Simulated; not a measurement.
# ZrBrF2: a trial structure relaxed, part 4 of 4

Where does this trial cell of ZrBrF2 go when cell and atoms are let free?

DFT PBE, scalar-relativistic, plane waves, PAW. The steps go on from the part before.

## (6) Variant: mp_grid.grid [4, 4, 3], hubbard.sites [{species: Zr, l: d, u_eff: 2.0}], hubbard.double_counting amf, occupations.method methfessel_paxton

Contents of input.yaml:

```yaml
crystal:
  lattice:
    - [4.1182307318, 0.0, 0.0]
    - [0.0, 4.1182307318, 0.0]
    - [0.0, 0.0, 4.9568946351]
  atoms:
    - { symbol: Zr, position: [0.0, 0.0, 0.0], spin: 0.39 }
    - { symbol: Br, position: [0.5, 0.5, 0.5] }
    - { symbol: F, position: [0.0, 0.5, 0.0] }
    - { symbol: F, position: [0.5, 0.0, 0.0] }
basis:
  ecutwfc: 420
kpoints:
  mp_grid: { grid: [4, 4, 3] }
hamiltonian:
  xc: pbe
  hubbard: { sites: [{ species: Zr, l: d, u_eff: 2.0 }], double_counting: amf }
scf:
  occupations: { method: methfessel_paxton, width: 0.1 }
output:
  forces: true
  eigenvalues: true
  stress: true
magnetization:
  spin_polarized: true
```

Launch:

```console
$ dft run input.yaml --threads 1 --pin off --max-ram 2560MiB --backend cpu --events-out ev --progress --plain --runs-dir out
```

The log of the run:

```text
Warning: RAYON_NUM_THREADS=1 ignored (pool sized by the plan → 1); use --threads N
Zr: projections on atomic orbitals take those of the free atom [Ar 3d10] 4s2 4p6 4d2 5s2, of charge +0.00 (hamiltonian.pseudopotentials.projection_atoms); the dataset's partial waves leave at most 4.4e-6 of an orbital's norm unspanned inside its sphere
Br: projections on atomic orbitals take those of the free atom [Ar 3d10] 4s2 4p5, of charge +0.00 (hamiltonian.pseudopotentials.projection_atoms); the dataset's partial waves leave at most 2.8e-6 of an orbital's norm unspanned inside its sphere
F: projections on atomic orbitals take those of the free atom [He] 2s2 2p5, of charge +0.00 (hamiltonian.pseudopotentials.projection_atoms); the dataset's partial waves leave at most 1.6e-8 of an orbital's norm unspanned inside its sphere
Engine: dft, aarch64-unknown-linux-gnu
Pseudopotentials: kind: paw
Pseudopotential: Zr, paw, valence charge 12, recommended cutoff 420 eV (normal), Zr.paw
Pseudopotential: Br, paw, valence charge 7, recommended cutoff 420 eV (normal), Br.paw
Pseudopotential: F, paw, valence charge 7, recommended cutoff 420 eV (normal), F.paw
Functional definition: PBE
  parameter kappa = 0.804
  parameter beta = 0.06672455060314922
  exchange = pbe_x(kappa = kappa, mu = beta*pi^2/3)
  correlation = pbe_c(beta = beta)
Crystal: 4 atoms, lattice volume = 84.068 Å³
Basis set: ecut = 420 eV, 1649 PW (Γ), exchange–correlation on 60×60×72 points (8 copies of the dense FFT grid, shifted against one another)
Bands: 21, of which v1, the nominal top of the filled ones, is band 17 counted from 1 (16 counted from 0)
Symmetry: 16 space group operations
Space group: P4/mmm (ITA 123), of the structure as read, at distance tolerance 4.4e-5 Å
Magnetic group: BNS 123.339 (UNI 999), of the structure as read, at distance tolerance 4.4e-5 Å
k-points: 12 of 48
Non-local potential: Zr, projectors of the file, l = 0: 3, l = 1: 2, l = 2: 2, l = 3: 2
Non-local potential: Br, projectors of the file, l = 0: 2, l = 1: 2, l = 2: 2
Non-local potential: F, projectors of the file, l = 0: 2, l = 1: 2, l = 2: 1
PAW form: soft (Blöchl's): semilocal exchange-correlation on the pseudo side does not see the compensation charge
PAW one-centre angular grid: Zr, 590 points (default); XC on 64 Gauss nodes
PAW one-centre angular grid: Br, 110 points (default); XC on 64 Gauss nodes
PAW one-centre angular grid: F, 110 points (default); XC on 64 Gauss nodes
Initial density: superposition of atomic densities (chi_scale 0.1, normalization cell, long waves kept (reshape's long-wave potential 0.03 eV rms))
Starting moments: Σ|m| = 0.39 μB on 1 of 4 sites
Initial wavefunctions: pseudopotential atomic-orbital guess
Functional: x = pbe(κ = 0.804, μ = 0.2195149727645171), c = pbe(β = 0.06672455060314922)
SCF iter   1: F=—  HF=-8589.798354 eV  |F-HF|=—  |Δ(HF+E_count)|=         —  Δρ=6.39e-2 (↑6.39e-2 ↓6.29e-2)  dr2=1.30e1  dr2_m=1.50e-2  M=0.494 μB ∫|m|=0.550 μB  β_m=0.30  ethr=3.10e-3  ⟨swp⟩=5.7  Hψ=2266  notcnv=0
preconditioner: auto → Kerker (q_TF=auto, 2.335 Å⁻¹)  [metal: Δε(μ)=0.012 eV  Ē_g=6.406 eV  σ=0.100 eV  W_gap=0.10  n_scr=18 (ndim 8)  ℏωp=18.6 eV  f_vac=0.000  D(μ)=4.47/eV (n_scr^D=40)]
spin=Collinear: Kerker preconditioning applied to the charge; magnetization (m = ρ↑ − ρ↓) channel mixes plain (no charge-response kernel on spin).
SCF iter   2: F=—  HF=-8587.433949 eV  |F-HF|=—  |Δ(HF+E_count)|=    2.36e0  S|Δr|=    0.00e0  Δρ=2.00e-2 (↑2.00e-2 ↓1.70e-2)  dr2=1.64e0  dr2_m=2.63e-2  M=0.763 μB ∫|m|=0.791 μB  β_m=1.00  ethr=3.10e-3  ⟨swp⟩=2.9  Hψ=1151  notcnv=0
SCF iter   3: F=—  HF=-8587.283041 eV  |F-HF|=—  |Δ(HF+E_count)|=   1.51e-1  S|Δr|=    0.00e0  Δρ=1.22e-2 (↑1.22e-2 ↓9.64e-3)  dr2=5.98e-1  dr2_m=8.97e-3  M=0.923 μB ∫|m|=0.958 μB  β_m=1.00  ethr=3.10e-3  ⟨swp⟩=2.2  Hψ=852  notcnv=0
SCF iter   4: F=—  HF=-8587.211696 eV  |F-HF|=—  |Δ(HF+E_count)|=   7.13e-2  S|Δr|=    0.00e0  Δρ=7.54e-3 (↑7.54e-3 ↓4.84e-3)  dr2=1.56e-1  dr2_m=5.93e-3  M=0.957 μB ∫|m|=0.990 μB  β_m=0.30  ethr=1.81e-3  ⟨swp⟩=2.8  Hψ=1062  notcnv=0
SCF iter   5: F=—  HF=-8587.239808 eV  |F-HF|=—  |Δ(HF+E_count)|=   2.81e-2  S|Δr|=    0.00e0  Δρ=7.77e-3 (↑7.77e-3 ↓3.29e-3)  dr2=1.03e-1  dr2_m=1.29e-2  M=0.987 μB ∫|m|=1.016 μB  β_m=1.00  ethr=4.72e-4  ⟨swp⟩=2.8  Hψ=1010  notcnv=0  defer=9
SCF iter   6: F=—  HF=-8587.314383 eV  |F-HF|=—  |Δ(HF+E_count)|=   7.46e-2  S|Δr|=    0.00e0  Δρ=7.60e-3 (↑7.60e-3 ↓4.83e-3)  dr2=6.91e-2  dr2_m=1.16e-2  M=1.000 μB ∫|m|=1.018 μB  β_m=1.00  ethr=3.11e-4  ⟨swp⟩=2.1  Hψ=944  notcnv=0  defer=9
SCF iter   7: F=—  HF=-8587.402218 eV  |F-HF|=—  |Δ(HF+E_count)|=   8.78e-2  S|Δr|=    0.00e0  Δρ=3.89e-3 (↑3.89e-3 ↓1.37e-3)  dr2=1.78e-2  dr2_m=1.98e-3  M=1.000 μB ∫|m|=1.006 μB  β_m=0.30  ethr=2.09e-4  ⟨swp⟩=2.2  Hψ=1104  notcnv=0  defer=10
SCF iter   8: F=—  HF=-8587.455011 eV  |F-HF|=—  |Δ(HF+E_count)|=   5.28e-2  S|Δr|=    0.00e0  Δρ=2.65e-3 (↑1.78e-3 ↓2.65e-3)  dr2=9.41e-3  dr2_m=1.32e-3  M=1.000 μB ∫|m|=1.003 μB  β_m=1.00  ethr=5.39e-5  ⟨swp⟩=2.0  Hψ=879  notcnv=0  defer=10
SCF iter   9: F=—  HF=-8587.485946 eV  |F-HF|=—  |Δ(HF+E_count)|=   3.09e-2  S|Δr|=    0.00e0  Δρ=6.52e-4 (↑6.52e-4 ↓4.50e-4)  dr2=9.01e-4  dr2_m=1.07e-4  M=1.000 μB ∫|m|=1.002 μB  β_m=1.00  ethr=2.85e-5  ⟨swp⟩=2.1  Hψ=1040  notcnv=0  defer=10
SCF iter  10: F=—  HF=-8587.501681 eV  |F-HF|=—  |Δ(HF+E_count)|=   1.57e-2  S|Δr|=    0.00e0  Δρ=7.49e-4 (↑6.20e-4 ↓7.49e-4)  dr2=7.43e-4  dr2_m=2.32e-5  M=1.000 μB ∫|m|=1.003 μB  β_m=1.00  ethr=2.73e-6  ⟨swp⟩=2.0  Hψ=908  notcnv=0  defer=10
SCF iter  11: F=—  HF=-8587.510420 eV  |F-HF|=—  |Δ(HF+E_count)|=   8.74e-3  S|Δr|=    0.00e0  Δρ=4.44e-4 (↑4.44e-4 ↓2.74e-4)  dr2=2.32e-4  dr2_m=1.11e-5  M=1.000 μB ∫|m|=1.004 μB  β_m=1.00  ethr=2.25e-6  ⟨swp⟩=2.0  Hψ=889  notcnv=0  defer=10
SCF iter  12: F=—  HF=-8587.514713 eV  |F-HF|=—  |Δ(HF+E_count)|=   4.29e-3  S|Δr|=    0.00e0  Δρ=1.59e-4 (↑1.59e-4 ↓7.16e-5)  dr2=3.12e-5  dr2_m=4.48e-6  M=1.000 μB ∫|m|=1.004 μB  β_m=1.00  ethr=7.04e-7  ⟨swp⟩=2.1  Hψ=788  notcnv=0  defer=10
SCF iter  13: F=—  HF=-8587.517005 eV  |F-HF|=—  |Δ(HF+E_count)|=   2.29e-3  S|Δr|=    0.00e0  Δρ=1.95e-4 (↑1.95e-4 ↓1.06e-4)  dr2=2.99e-5  dr2_m=2.78e-6  M=1.000 μB ∫|m|=1.005 μB  β_m=1.00  ethr=9.46e-8  ⟨swp⟩=2.1  Hψ=843  notcnv=0  defer=10
SCF iter  14: F=—  HF=-8587.518198 eV  |F-HF|=—  |Δ(HF+E_count)|=   1.19e-3  S|Δr|=    0.00e0  Δρ=8.93e-5 (↑8.93e-5 ↓4.79e-5)  dr2=6.84e-6  dr2_m=1.14e-6  M=1.000 μB ∫|m|=1.005 μB  β_m=0.30  ethr=9.07e-8  ⟨swp⟩=2.2  Hψ=819  notcnv=0  defer=10
Mixer restart at iter 14: flushing history
spin-set hold released at iteration 14 (site moments contracting): the magnetisation degrees of freedom join the quasi-Newton model from the next iteration; the mixer history was flushed
SCF iter  15: F=—  HF=-8587.518823 eV  |F-HF|=—  |Δ(HF+E_count)|=   6.25e-4  S|Δr|=    0.00e0  Δρ=9.97e-5 (↑9.97e-5 ↓3.77e-5)  dr2=7.69e-6  dr2_m=1.72e-6  M=1.000 μB ∫|m|=1.005 μB  β_m=0.65  ethr=2.07e-8  ⟨swp⟩=1.8  Hψ=638  notcnv=0  defer=10
SCF iter  16: F=—  HF=-8587.519509 eV  |F-HF|=—  |Δ(HF+E_count)|=   6.86e-4  S|Δr|=    0.00e0  Δρ=6.20e-5 (↑6.20e-5 ↓3.34e-5)  dr2=5.50e-6  dr2_m=8.49e-7  M=1.000 μB ∫|m|=1.006 μB  β_m=0.82  ethr=2.07e-8  ⟨swp⟩=2.5  Hψ=924  notcnv=0  defer=10
SCF iter  17: F=—  HF=-8587.519511 eV  |F-HF|=—  |Δ(HF+E_count)|=   1.52e-6  S|Δr|=    0.00e0  Δρ=2.56e-5 (↑2.56e-5 ↓1.50e-5)  dr2=2.03e-6  dr2_m=4.16e-8  M=1.000 μB ∫|m|=1.006 μB  β_m=0.91  ethr=1.67e-8  ⟨swp⟩=2.3  Hψ=867  notcnv=0  defer=10
SCF iter  18: F=—  HF=-8587.519511 eV  |F-HF|=—  |Δ(HF+E_count)|=   1.60e-7  S|Δr|=    0.00e0  Δρ=1.81e-5 (↑1.77e-5 ↓1.81e-5)  dr2=8.38e-7  dr2_m=7.18e-10  M=1.000 μB ∫|m|=1.006 μB  β_m=0.81  ethr=6.14e-9  ⟨swp⟩=2.1  Hψ=760  notcnv=0  defer=10
SCF iter  19: F=—  HF=-8587.519511 eV  |F-HF|=—  |Δ(HF+E_count)|=   1.25e-7  S|Δr|=    0.00e0  Δρ=5.23e-6 (↑4.76e-6 ↓5.23e-6)  dr2=1.80e-7  dr2_m=4.41e-9  M=1.000 μB ∫|m|=1.006 μB  β_m=0.91  ethr=2.54e-9  ⟨swp⟩=2.0  Hψ=726  notcnv=0  defer=10
SCF iter  20: F=-8587.519511 eV  HF=-8587.519511 eV  |F-HF|=2.44e-9  |Δ(HF+E_count)|=   9.19e-9  S|Δr|=    0.00e0  Δρ=1.47e-6 (↑1.47e-6 ↓1.32e-6)  dr2=1.83e-8  dr2_m=8.00e-11  M=1.000 μB ∫|m|=1.006 μB  ethr=3.03e-10  ⟨swp⟩=6.4  Hψ=1975  notcnv=0
SCF 1 converged in 20 iterations: F = -8587.519511 eV  dr2 = 1.83e-8
Initial density: read from a saved state, or passed on in memory by an earlier SCF of this step, an earlier step, the calling program or the single point that the run made first
Starting moments: Σ|m| = 0.39 μB on 1 of 4 sites; this step starts from the density that it was given
Initial wavefunctions: those read from a saved state, or passed on in memory by an earlier step or the calling program
iter 1 solved again at ethr=5.02e-8 eV; its pass at ethr=3.10e-3 eV (dr2=1.66e-5 eV) is discarded
SCF iter   1: F=—  HF=-8587.520178 eV  |F-HF|=—  |Δ(HF+E_count)|=         —  Δρ=9.23e-5 (↑9.23e-5 ↓7.19e-5)  dr2=1.66e-5  dr2_m=2.25e-6  M=0.996 μB ∫|m|=1.002 μB  β_m=0.30  ethr=5.02e-8  ⟨swp⟩=1.0  Hψ=2098  notcnv=0
preconditioner: auto → Resta (q_TF=auto, 2.335 Å⁻¹)  ε∞=6.0  [insulator: Δε(μ)=0.696 eV  Ē_g=8.278 eV  σ=0.100 eV  W_gap=0.94  n_scr=18 (ndim 8)  ℏωp=18.6 eV  f_vac=0.005  D(μ)=0.07/eV (n_scr^D=0)  ε∞_Penn≈6.0]
spin=Collinear: Resta preconditioning applied to the charge; magnetization (m = ρ↑ − ρ↓) channel mixes plain (no charge-response kernel on spin).
iter 2 did not close the SCF: its close was put off for a magnetic moment that had not settled (scf_convergence_deferred on its scf_iter line)
SCF iter   2: F=-8587.520177 eV  HF=-8587.520179 eV  |F-HF|=2.41e-6  |Δ(HF+E_count)|=   1.73e-6  Δρ=7.00e-5 (↑7.00e-5 ↓5.35e-5)  dr2=1.02e-5  dr2_m=1.21e-6  M=0.996 μB ∫|m|=1.002 μB  β_m=0.65  ethr=5.02e-8  ⟨swp⟩=1.9  Hψ=626  notcnv=0
SCF iter   3: F=-8587.520181 eV  HF=-8587.520182 eV  |F-HF|=6.55e-7  |Δ(HF+E_count)|=   2.11e-6  Δρ=1.72e-5 (↑1.67e-5 ↓1.72e-5)  dr2=1.06e-6  dr2_m=1.78e-8  M=0.996 μB ∫|m|=1.002 μB  ethr=3.10e-8  ⟨swp⟩=1.0  Hψ=1501  notcnv=0
SCF 2 converged in 3 iterations: F = -8587.520181 eV  dr2 = 1.06e-6
Symmetry: 4 space group operations
k-points: 21 of 48
iter 1 solved again at ethr=3.23e-9 eV; its pass at ethr=3.03e-6 eV (dr2=1.06e-6 eV) is discarded
SCF iter   1: F=—  HF=-8587.520182 eV  |F-HF|=—  |Δ(HF+E_count)|=         —  Δρ=1.71e-5 (↑1.66e-5 ↓1.71e-5)  dr2=1.06e-6  dr2_m=1.78e-8  M=0.996 μB ∫|m|=1.002 μB  ethr=3.23e-9  ⟨swp⟩=1.0  Hψ=4775  notcnv=0
preconditioner: auto → Resta (q_TF=auto, 2.335 Å⁻¹)  ε∞=6.0  [insulator: Δε(μ)=0.693 eV  Ē_g=8.279 eV  σ=0.100 eV  W_gap=0.94  n_scr=18 (ndim 8)  ℏωp=18.6 eV  f_vac=0.005  D(μ)=0.07/eV (n_scr^D=0)  ε∞_Penn≈6.0]
spin=Collinear: Resta preconditioning applied to the charge; magnetization (m = ρ↑ − ρ↓) channel mixes plain (no charge-response kernel on spin).
SCF iter   2: F=—  HF=-8587.520182 eV  |F-HF|=—  |Δ(HF+E_count)|=   7.71e-9  Δρ=2.44e-5 (↑2.44e-5 ↓1.76e-5)  dr2=1.32e-6  dr2_m=3.92e-8  M=0.996 μB ∫|m|=1.002 μB  ethr=3.03e-6  ⟨swp⟩=1.0  Hψ=3557  notcnv=0
SCF iter   3: F=-8587.520181 eV  HF=-8587.520181 eV  |F-HF|=2.04e-8  |Δ(HF+E_count)|=   2.54e-7  Δρ=3.23e-6 (↑3.23e-6 ↓2.63e-6)  dr2=2.97e-8  dr2_m=6.17e-10  M=0.996 μB ∫|m|=1.002 μB  ethr=3.03e-10  ⟨swp⟩=1.5  Hψ=2194  notcnv=0
an SCF along what the orbitals of the run's state read of its open shells (or to have them read: on a GPU, or by another smearing), with 12 of the crystal's symmetry operations given up (21 k-points in place of 12), reached no lower state that the run goes on to. This is no proof of a minimum
this state was not tested for a lower state beside it, because cold or Methfessel-Paxton smearing, or corrected tetrahedra, fill the levels in a way that the test cannot read (fill_not_monotonic; see scf.lower_state_search)
SCF converged after 20 iterations
Magnetization: 1.0000 μB (17.0000 up, 16.0000 down)
Absolute magnetization: 1.0088 μB (∫|ρ↑−ρ↓|, with the PAW one-centre terms)
Spin contamination: 0.0015 ħ² per cell (⟨S²⟩ above its minimum at these occupations)
Per-site moments (μB) at R_I (Å): [(0.3443894675561071, 0.8493850884337499), (0.05743845479979043, 1.3291628995346794), (0.006349112976614017, 0.8493850884337499), (0.0063491129766140575, 0.8493850884337499)]
Free energy (F): -8587.519511 eV
Harris-Foulkes:  -8587.519511 eV  (|F-HF|=2.44e-9)
Internal energy: -8587.519511 eV  (E = F + TS)
E sigma→0 (E₀):  -8587.519511 eV
Entropy (-TS):   0.000000 eV (0.000 meV/atom)
Fermi energy:    6.006884 eV
Step filling:    the computed levels leave a gap of 0.6960 eV = 7.0 smearing widths at the electron count; against every level under it full and every level over it empty, smearing changes F+E_penalty+E_count by +5.97e-6 meV and its σ→0 estimate by -3.21e-5 meV
--- Per-component energies (eV) ---
  E_band       = -313.513851
  E_kinetic    = 875.960017
  E_local      = -2806.368490  (includes V_loc(G=0)·N_el)
  E_nonlocal   = 295.780584
  E_hartree    = 1020.935783
  E_xc         = -583.867018
  E_vxc        = -496.354515  (∫ρ·V_xc dr)
  E_hubbard    = -0.451983  (on-site DFT+U / exact-exchange correction)
  E_vhub       = -0.903969  (the Hubbard potential's part of the band-sum identity)
  E_paw        = -5601.405070  (= ΣΔE_a)
  E_vpaw       = -223.501237  (= ΣTr[D̂ρ^β])
  E_aug_tail   = 0.004172  (compensation charges beyond the density's cutoff)
  E_ewald      = -1788.107506
  E_smearing   = 0.000000  (= −TS)
  E_closure    = -0.000000  (closes the sum)
  Σ components = -8587.519511   (vs F -8587.519511, Δ=0.00e0)
DFT+U double counting: amf (around mean field; hamiltonian.hubbard.double_counting)
--- Forces (eV/Å), atoms counted from 1 ---
  atom   1  Zr    -0.00000000     0.00000000     0.00000000
  atom   2  Br     0.00000000    -0.00000000     0.00000000
  atom   3  F      0.00000000     0.00000000     0.00000000
  atom   4  F      0.00000000     0.00000000     0.00000000
  max |Σ_I F_I| component: 1.94e-29 eV/Å
--- Stress (GPa, compression-positive) ---
        1.601647       0.000000       0.000000
        0.000000       1.601647       0.000000
        0.000000       0.000000       0.601037
  P = ⅓ Tr σ = 1.2681 GPa (12.681 kbar)
--- Band table (eV; the first three rows and the last of 24) ---
  k-point 0 ↑: bands = ["-45.4809", "-23.6625", "-23.6625", "-23.2829", "-20.1162", "-20.0082", "-7.7819", "-1.3982", "-1.3982", "-1.2119", "-0.7698", "-0.7698", "-0.7018", "4.1858", "4.4527", "4.7259", "4.7259", "6.4073", "6.6070", "6.6070", "8.7533"]
  k-point 1 ↑: bands = ["-45.4819", "-23.6624", "-23.6624", "-23.2850", "-20.1189", "-20.0079", "-7.8031", "-1.3905", "-1.3905", "-1.0151", "-0.7585", "-0.7585", "-0.7193", "3.5557", "4.4742", "4.4742", "5.0291", "6.4174", "6.9015", "6.9015", "8.7713"]
  k-point 2 ↑: bands = ["-45.4775", "-24.0690", "-23.6594", "-23.2797", "-20.0583", "-19.3395", "-7.7338", "-2.5769", "-1.3821", "-1.2591", "-1.0048", "-0.8903", "-0.8270", "3.1582", "4.4001", "4.7946", "5.3735", "6.6554", "7.0146", "7.2707", "9.3912"]
  k-point 11 ↓: bands = ["-45.0621", "-24.1243", "-24.1243", "-22.4870", "-18.6004", "-18.6004", "-7.5311", "-3.8040", "-3.3145", "-2.3982", "-1.3710", "-1.3710", "-0.1450", "3.8794", "3.8794", "4.4979", "7.7642", "8.0864", "8.0864", "8.5888", "10.7575"]
Occupation matrices written to <dir>
```

It took 37 s on 1 thread of Arm Neoverse N1, shared host; peak memory 0.48 GiB.

| run | ending | energy change | pressure (GPa) | gap (eV) | abs. moment (μB) | force (eV/Å) | cycles | time |
| --- | --- | --- | --- | --- | --- | --- | --- | --- |
| step 5 | converged | 0 | 0.0 | 0.00 | 1.04 | 0.00 | - | 11 min |
| variant | converged | -98.8 meV/atom (σ→0) (Hubbard term changed: no physical gain or loss) | 1.3 | 0.70 | 1.01 | 0.00 | 20 | 37 s |

Changing the k-point mesh, Hubbard U, double counting of the Hubbard term and smearing moves the energy by -98.8 meV/atom (σ→0 values), and the pressure goes from 0.0 to 1.3 GPa and a gap of 0.70 eV opens on the mesh. The U term adds an energy of its own, so the shift says nothing about which run is better. A gap read on a mesh depends on which points the mesh holds, and a coarse mesh shifts the density too.

## (7) Outcome

The summary covers parts 1 to 4. Changes of volume or cell count from the first structure of part 1.

| quantity | value |
| --- | --- |
| symmetry at the end (tolerance 0.05 Å) | space group P4/mmm (No. 123) |
| conventional cell | a = 4.118 Å, b = 4.118 Å, c = 4.957 Å, α = 90.00°, β = 90.00°, γ = 90.00° |
| volume | 21.02 Å³/atom |
| energy over the elements (uncorrected; H, N, O, F and Cl as molecules) | -2.23 eV/atom |
| gap on the mesh | none (metal) |
| total moment | 1.00 μB/cell |

**Reading.** The symmetry goes from space group P-4m2 (No. 115) to space group P4/mmm (No. 123), and the volume per atom shrinks by 1.6 % from the first guess. A negative formation energy is needed for stability but isn't enough; other structures and compounds were not set against it here. No finished test with a distortion of lower symmetry is shown, so the end may be a saddle point. An odd count of electrons in a cell without spin polarisation forces a partly filled band, so those cells are metals by count; spin or a larger cell could change that. Other magnetic orders were not searched.
